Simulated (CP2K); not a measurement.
**C2H5Br (bromoethane): B3LYP/6-31G(d) (spherical functions)**

Aim: a single-point energy of C2H5Br (bromoethane). 

The calculation is run with CP2K 2026.2.

3 further runs of the same task are left out: 3 that didn't finish.

## 1. The molecule

The species is C2H5Br (8 atoms), meant as a singlet with charge 0. As SMILES, `CCBr`. The coordinates come from a PBE0-D4/def2-TZVP relaxation.

Bond lengths: C1–C2 1.506 Å, C2–Br3 1.950 Å, C1–H4 1.095 Å, C1–H5 1.091 Å, C1–H6 1.091 Å, C2–H7 1.088 Å, C2–H8 1.088 Å. Some angles: C1–C2–Br3 111.6°, C1–C2–H7 112.5°, C1–C2–H8 112.5°, Br3–C2–H7 105.3°, Br3–C2–H8 105.3°, C2–C1–H4 109.4°, C2–C1–H5 111.3°, C2–C1–H6 111.3°, H7–C2–H8 109.2°, H4–C1–H5 108.3°.

## 2. A single-point energy at B3LYP/6-31G(d) (spherical functions)

Input file mol.inp:

```
&GLOBAL
  PROJECT_NAME mol
  RUN_TYPE ENERGY
  PRINT_LEVEL MEDIUM
&END GLOBAL
&FORCE_EVAL
  METHOD QS
  &DFT
    BASIS_SET_FILE_NAME ./6_31gs.basis
    POTENTIAL_FILE_NAME POTENTIAL
    CHARGE 0
    MULTIPLICITY 1
    ! Quickstep
    &QS
      METHOD GAPW
      EPS_DEFAULT 1.0E-10
    &END QS
    ! real-space grids
    &MGRID
      CUTOFF 280
      REL_CUTOFF 50
      NGRIDS 4
    &END MGRID
    &POISSON
      PERIODIC NONE
      POISSON_SOLVER MULTIPOLE
    &END POISSON
    ! self-consistent field
    &SCF
      SCF_GUESS ATOMIC
      EPS_SCF 1.0E-07
      MAX_SCF 100
      ADDED_MOS 3
      &DIAGONALIZATION
        ALGORITHM STANDARD
      &END DIAGONALIZATION
      &MIXING
        METHOD DIRECT_P_MIXING
        ALPHA 0.4
      &END MIXING
    &END SCF
    &XC
      &XC_FUNCTIONAL
        &HYB_GGA_XC_B3LYP
        &END HYB_GGA_XC_B3LYP
      &END XC_FUNCTIONAL
      ! exact exchange
      &HF
        FRACTION 0.2
        &SCREENING
          EPS_SCHWARZ 1.0E-10
          SCREEN_ON_INITIAL_P F
        &END SCREENING
        &INTERACTION_POTENTIAL
          POTENTIAL_TYPE COULOMB
        &END INTERACTION_POTENTIAL
        &MEMORY
          MAX_MEMORY 1050
        &END MEMORY
      &END HF
    &END XC
    &PRINT
      &MOMENTS
        PERIODIC F
        REFERENCE COM
        MAX_MOMENT 1
      &END MOMENTS
      &MO ON
        ENERGIES T
        OCCUPATION_NUMBERS T
        NDIGITS 6
        &EACH
          QS_SCF 0
        &END EACH
        ADD_LAST NUMERIC
      &END MO
      &LOWDIN ON
      &END LOWDIN
      &HIRSHFELD OFF
      &END HIRSHFELD
      &MO_MOLDEN ON
        NDIGITS 8
      &END MO_MOLDEN
    &END PRINT
  &END DFT
  &SUBSYS
    ! box in angstrom
    &CELL
      ABC [angstrom] 10.4 9.7 9.2
      PERIODIC NONE
    &END CELL
    &COORD
      C     -0.429100     0.590100    -0.328800
      C      0.243000    -0.639200     0.222500
      Br     1.994500    -0.223400     0.972400
      H     -1.406200     0.316400    -0.739300
      H      0.162900     1.040400    -1.126700
      H     -0.582800     1.339300     0.449000
      H      0.428800    -1.390300    -0.542500
      H     -0.318900    -1.090600     1.037600
    &END COORD
    &TOPOLOGY
      &CENTER_COORDINATES
      &END CENTER_COORDINATES
    &END TOPOLOGY
    &KIND C
      BASIS_SET 6-31Gs
      POTENTIAL ALL
      LEBEDEV_GRID 194
      RADIAL_GRID 100
    &END KIND
    &KIND Br
      BASIS_SET 6-31Gs
      POTENTIAL ALL
      LEBEDEV_GRID 194
      RADIAL_GRID 100
    &END KIND
    &KIND H
      BASIS_SET 6-31Gs
      POTENTIAL ALL
      LEBEDEV_GRID 194
      RADIAL_GRID 100
    &END KIND
  &END SUBSYS
&END FORCE_EVAL
```

Run with:

```bash
OMP_NUM_THREADS=1 cp2k.psmp -i mol.inp > mol.out 2>&1
```

Q: Predict the results. Wanted: total energy; dipole moment; HOMO energy; LUMO energy; HOMO–LUMO gap.

**Answer.** As computed:

At B3LYP/6-31G* (spherical functions):

```
     quantity           value
 total energy  -2653.10215 Eh
dipole moment          2.28 D
  HOMO energy        -7.45 eV
  LUMO energy         0.11 eV
HOMO–LUMO gap         7.56 eV
```

**Reading.** Experiment gives 2.03 D for the dipole moment (NIST CCCBDB), so the computed value is 0.25 D (12 %) too high.

**Sources of the measured values.**

NIST CCCBDB quotes, for the gas: dipole moment 2.03 D.

Cost: the CP2K run behind this (8 atoms in its input) took 26 s of wall time on one thread of Arm Neoverse V1. The host was shared with other jobs, which can slow a run.
